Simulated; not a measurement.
# Li: a listed cell, distorted in several ways, part 2 of 2

A set of self-consistent runs on Li under random distortions, further strains and shifts, distortions that keep the symmetry, other functionals, to map its energy surface near the listed cell.

DFT PBE, scalar-relativistic, plane waves, PAW. The steps go on from the part before.

## 7. A distortion that keeps the symmetry

What differs from the listed cell: strain xx, yy, zz, yz, xz, xy = -1.8, -1.8, -1.8, +0.0, +0.0, +0.0 %.

The input, input.yaml:

```yaml
crystal:
  lattice:
    - [-1.71829, 1.71829, 1.71829]
    - [1.71829, -1.71829, 1.71829]
    - [1.71829, 1.71829, -1.71829]
  atoms:
    - { symbol: Li, position: [0.0, 0.0, 0.0] }
basis:
  ecutwfc: 420
kpoints:
  mp_grid: { grid: [16, 16, 16] }
hamiltonian:
  xc: pbe
scf:
  occupations: { method: gaussian, width: 0.1 }
output:
  forces: true
  stress: true
  eigenvalues: true
  populations: true
```

Launch:

```bash
> dft run input.yaml --threads 1 --pin off --max-ram 1331MiB --backend cpu --events-out ev --progress --plain --runs-dir out
```

What it wrote, cut to the lines that bear on the results:

```text
Warning: RAYON_NUM_THREADS=1 ignored (pool sized by the plan → 1); use --threads N
[...]
Pseudopotentials: kind: paw
Pseudopotential: Li, paw, valence charge 3, recommended cutoff 420 eV (normal), Li.paw
Functional definition: PBE
[...]
Crystal: 1 atoms, lattice volume = 20.293 Å³
Basis set: ecut = 420 eV, 381 PW (Γ), exchange–correlation on 40×40×40 points (8 copies of the dense FFT grid, shifted against one another)
Bands: 6, of which v1, the nominal top of the filled ones, is band 2 counted from 1 (1 counted from 0)
Symmetry: 48 space group operations
Space group: Im-3m (ITA 229), of the structure as read, at distance tolerance 2.7e-5 Å
k-points: 145 of 4096
[...]
SCF iter   1: F=—  HF=-204.688054 eV  |F-HF|=—  |Δ(HF+E_count)|=         —  Δρ=1.35e-4  dr2=2.71e-6  ethr=1.77e-3  ⟨swp⟩=4.0  Hψ=6818  notcnv=0
[...]
SCF iter   6: F=-204.688042 eV  HF=-204.688042 eV  |F-HF|=0.00e0  |Δ(HF+E_count)|=  5.68e-14  Δρ=8.66e-10  dr2=1.05e-16  ethr=1.00e-12  ⟨swp⟩=1.8  Hψ=2703  notcnv=0
[...]
SCF converged after 6 iterations
Free energy (F): -204.688042 eV
[...]
E sigma→0 (E₀):  -204.686607 eV
Entropy (-TS):   -0.002871 eV (-2.871 meV/atom)
Fermi energy:    1.009100 eV
[...]
--- Forces (eV/Å), atoms counted from 1 ---
  atom   1  Li     0.00000000     0.00000000     0.00000000
[...]
--- Stress (GPa, compression-positive) ---
       -0.018554      -0.000000      -0.000000
       -0.000000      -0.018554      -0.000000
        0.000000       0.000000      -0.018554
  P = ⅓ Tr σ = -0.0186 GPa (-0.186 kbar)
--- Band table (eV; the first three rows and the last of 145) ---
  k-point 0: bands = ["-45.4969", "-2.5529", "15.6141", "15.6141", "15.6141", "20.3755"]
[...]
--- Löwdin populations: 1 site ---
  site symbol       q [e]
     0     Li      2.9149
  spilling = 0.028372 (of n_electrons = 3.000000)
```

It took 1.8 s on 1 thread of an x86-64 CPU, shared host; peak memory 0.29 GiB.

By site:

```csv
atom,Löwdin electrons
Li1,2.91
```

## 8. A distortion that keeps the symmetry

What differs from the listed cell: strain xx, yy, zz, yz, xz, xy = -0.5, -0.5, -0.5, +0.0, +0.0, +0.0 %.

Changes to input.yaml since step 7:

```diff
@@ -2,5 +2,5 @@
   lattice:
-    - [-1.71829, 1.71829, 1.71829]
-    - [1.71829, -1.71829, 1.71829]
-    - [1.71829, 1.71829, -1.71829]
+    - [-1.7419675, 1.7419675, 1.7419675]
+    - [1.7419675, -1.7419675, 1.7419675]
+    - [1.7419675, 1.7419675, -1.7419675]
   atoms:
```

Launch:

```bash
> dft run input.yaml --threads 1 --pin off --max-ram 1331MiB --backend cpu --events-out ev --progress --plain --runs-dir out
```

What it wrote, cut to the lines that bear on the results:

```text
Warning: RAYON_NUM_THREADS=1 ignored (pool sized by the plan → 1); use --threads N
[...]
[... 3 set-up lines as earlier in the session ...]
[...]
Crystal: 1 atoms, lattice volume = 21.144 Å³
Basis set: ecut = 420 eV, 381 PW (Γ), exchange–correlation on 48×48×48 points (8 copies of the dense FFT grid, shifted against one another)
Bands: 6, of which v1, the nominal top of the filled ones, is band 2 counted from 1 (1 counted from 0)
[... 1 set-up line as earlier in the session ...]
Space group: Im-3m (ITA 229), of the structure as read, at distance tolerance 2.8e-5 Å
k-points: 145 of 4096
[...]
SCF iter   1: F=—  HF=-204.686492 eV  |F-HF|=—  |Δ(HF+E_count)|=         —  Δρ=1.56e-4  dr2=4.16e-6  ethr=1.77e-3  ⟨swp⟩=4.1  Hψ=6804  notcnv=0
[...]
SCF iter   6: F=-204.686492 eV  HF=-204.686492 eV  |F-HF|=2.84e-14  |Δ(HF+E_count)|=  1.99e-13  Δρ=3.14e-9  dr2=1.46e-15  ethr=1.00e-12  ⟨swp⟩=1.8  Hψ=2701  notcnv=0
[...]
SCF converged after 6 iterations
Free energy (F): -204.686492 eV
[...]
E sigma→0 (E₀):  -204.685056 eV
Entropy (-TS):   -0.002871 eV (-2.871 meV/atom)
Fermi energy:    0.879537 eV
[...]
--- Forces (eV/Å), atoms counted from 1 ---
  atom   1  Li     0.00000000     0.00000000    -0.00000000
[...]
--- Stress (GPa, compression-positive) ---
       -0.549667       0.000000       0.000000
       -0.000000      -0.549667      -0.000000
       -0.000000      -0.000000      -0.549667
  P = ⅓ Tr σ = -0.5497 GPa (-5.497 kbar)
--- Band table (eV; the first three rows and the last of 145) ---
  k-point 0: bands = ["-45.6965", "-2.6271", "15.0608", "15.0608", "15.0608", "19.7414"]
[...]
--- Löwdin populations: 1 site ---
  site symbol       q [e]
     0     Li      2.9153
  spilling = 0.028244 (of n_electrons = 3.000000)
```

Wall time 1.8 s (1 thread of an x86-64 CPU, shared host); peak memory 0.3 GiB.

By site:

| atom | Löwdin electrons |
| --- | --- |
| Li1 | 2.92 |

## 9. A change within a subgroup

What differs from the listed cell: strain xx, yy, zz, yz, xz, xy = +4.2, +2.0, +5.3, +0.0, -2.0, +0.0 %.

The input, input.yaml:

```yaml
crystal:
  lattice:
    - [-1.8589375, 1.7855075, 1.877645]
    - [1.7889375, -1.7855075, 1.807645]
    - [1.8589375, 1.7855075, -1.877645]
  atoms:
    - { symbol: Li, position: [0.0, 0.0, 0.0] }
basis:
  ecutwfc: 420
kpoints:
  mp_grid: { grid: [14, 14, 14] }
hamiltonian:
  xc: pbe
scf:
  occupations: { method: gaussian, width: 0.1 }
output:
  forces: true
  stress: true
  eigenvalues: true
```

Launch:

```bash
> dft run input.yaml --threads 1 --pin off --max-ram 1331MiB --backend cpu --events-out ev --progress --plain --runs-dir out
```

What it wrote, cut to the lines that bear on the results:

```text
Warning: RAYON_NUM_THREADS=1 ignored (pool sized by the plan → 1); use --threads N
[...]
[... 3 set-up lines as earlier in the session ...]
[...]
Crystal: 1 atoms, lattice volume = 23.995 Å³
Basis set: ecut = 420 eV, 465 PW (Γ), exchange–correlation on 48×48×48 points (8 copies of the dense FFT grid, shifted against one another)
Bands: 6, of which v1, the nominal top of the filled ones, is band 2 counted from 1 (1 counted from 0)
Symmetry: 4 space group operations
Space group: C2/m (ITA 12), of the structure as read, at distance tolerance 2.9e-5 Å
k-points: 744 of 2744
[...]
SCF iter   1: F=—  HF=-204.662862 eV  |F-HF|=—  |Δ(HF+E_count)|=         —  Δρ=2.99e-4  dr2=1.25e-5  ethr=1.77e-3  ⟨swp⟩=4.1  Hψ=34773  notcnv=0
[...]
SCF iter   6: F=-204.662878 eV  HF=-204.662878 eV  |F-HF|=1.71e-13  |Δ(HF+E_count)|=  1.70e-11  Δρ=2.87e-8  dr2=1.04e-13  ethr=1.00e-12  ⟨swp⟩=1.7  Hψ=14709  notcnv=0
[...]
SCF converged after 6 iterations
Free energy (F): -204.662878 eV
[...]
E sigma→0 (E₀):  -204.661474 eV
Entropy (-TS):   -0.002807 eV (-2.807 meV/atom)
Fermi energy:    0.504021 eV
[...]
--- Forces (eV/Å), atoms counted from 1 ---
  atom   1  Li     0.00000000     0.00000000     0.00000000
[...]
--- Stress (GPa, compression-positive) ---
       -1.758478       0.000000       0.318045
        0.000000      -1.789611       0.000000
        0.318045       0.000000      -1.751932
  P = ⅓ Tr σ = -1.7667 GPa (-17.667 kbar)
--- Band table (eV; the first three rows and the last of 744) ---
  k-point 0: bands = ["-46.2926", "-2.8223", "13.0445", "13.5496", "13.7053", "17.1857"]
[...]
```

Wall time 7.8 s (1 thread of an x86-64 CPU, shared host); peak memory 0.42 GiB.

## 10. A change within the space group

Against the listed cell: strain xx, yy, zz, yz, xz, xy = +3.4, +3.4, +3.4, +0.0, +0.0, +0.0 %.

The input, input.yaml:

```yaml
crystal:
  lattice:
    - [-1.8100775, 1.8100775, 1.8100775]
    - [1.8100775, -1.8100775, 1.8100775]
    - [1.8100775, 1.8100775, -1.8100775]
  atoms:
    - { symbol: Li, position: [0.0, 0.0, 0.0] }
basis:
  ecutwfc: 420
kpoints:
  mp_grid: { grid: [16, 16, 16] }
hamiltonian:
  xc: pbe
scf:
  occupations: { method: gaussian, width: 0.1 }
output:
  forces: true
  stress: true
  eigenvalues: true
```

Launch:

```bash
> dft run input.yaml --threads 1 --pin off --max-ram 1331MiB --backend cpu --events-out ev --progress --plain --runs-dir out
```

What it wrote, cut to the lines that bear on the results:

```text
Warning: RAYON_NUM_THREADS=1 ignored (pool sized by the plan → 1); use --threads N
[...]
[... 3 set-up lines as earlier in the session ...]
[...]
Crystal: 1 atoms, lattice volume = 23.722 Å³
Basis set: ecut = 420 eV, 459 PW (Γ), exchange–correlation on 48×48×48 points (8 copies of the dense FFT grid, shifted against one another)
Bands: 6, of which v1, the nominal top of the filled ones, is band 2 counted from 1 (1 counted from 0)
[... 2 set-up lines as earlier in the session ...]
k-points: 145 of 4096
[...]
SCF iter   1: F=—  HF=-204.667688 eV  |F-HF|=—  |Δ(HF+E_count)|=         —  Δρ=2.64e-4  dr2=6.47e-6  ethr=1.77e-3  ⟨swp⟩=4.0  Hψ=6820  notcnv=0
[...]
SCF iter   6: F=-204.667699 eV  HF=-204.667699 eV  |F-HF|=1.14e-13  |Δ(HF+E_count)|=  8.87e-12  Δρ=1.85e-8  dr2=4.26e-14  ethr=1.00e-12  ⟨swp⟩=1.7  Hψ=2893  notcnv=0
[...]
SCF converged after 6 iterations
Free energy (F): -204.667699 eV
[...]
E sigma→0 (E₀):  -204.666260 eV
Entropy (-TS):   -0.002879 eV (-2.879 meV/atom)
Fermi energy:    0.541389 eV
[...]
--- Forces (eV/Å), atoms counted from 1 ---
  atom   1  Li     0.00000000     0.00000000    -0.00000000
[...]
--- Stress (GPa, compression-positive) ---
       -1.684502       0.000000      -0.000000
        0.000000      -1.684502      -0.000000
        0.000000      -0.000000      -1.684502
  P = ⅓ Tr σ = -1.6845 GPa (-16.845 kbar)
--- Band table (eV; the first three rows and the last of 145) ---
  k-point 0: bands = ["-46.2379", "-2.8068", "13.5949", "13.5949", "13.5949", "18.0581"]
[...]
```

Run time: 2 s. Hardware: 1 thread of an x86-64 CPU, shared host; peak memory 0.29 GiB.

## 11. All points side by side

The summary covers parts 1 to 2.

| step | case | energy (meV/atom) | pressure (GPa) | largest force (eV/Å) | gap on the mesh (eV) |
| --- | --- | --- | --- | --- | --- |
| 2 | a distortion that keeps the symmetry | +0.0 | 0.6 | 0.00 | 0.00 |
| 3 | a distortion of lower symmetry | +27.1* | -1.9 | 0.00 | 0.00 |
| 4 | a random distortion, cell strained | +32.4* | -2.0 | 0.00 | 0.00 |
| 5 | another functional, on a distorted cell: PBEsol | n/a | 0.6 | 0.00 | 0.00 |
| 6 | a change within the space group | +24.2 | -1.8 | 0.00 | 0.00 |
| 7 | a distortion that keeps the symmetry | -1.4 | 0.0 | 0.00 | 0.00 |
| 8 | a distortion that keeps the symmetry | +0.1 | -0.5 | 0.00 | 0.00 |
| 9 | a change within a subgroup | +23.7* | -1.8 | 0.00 | 0.00 |
| 10 | a change within the space group | +18.9 | -1.7 | 0.00 | 0.00 |

Energies are counted from step 2, with the smearing taken to zero; a star marks another k mesh, which can shift energies by itself, so starred rows don't rank against the others. Other atoms or functionals have another zero of energy (n/a). A gap of 0.00 means none on the mesh at this level.

**Reading.** With one atom in the cell, moving it shifts the whole crystal, so no force arises from that. The distorted cells of the listed formula and level show no gap on the mesh.
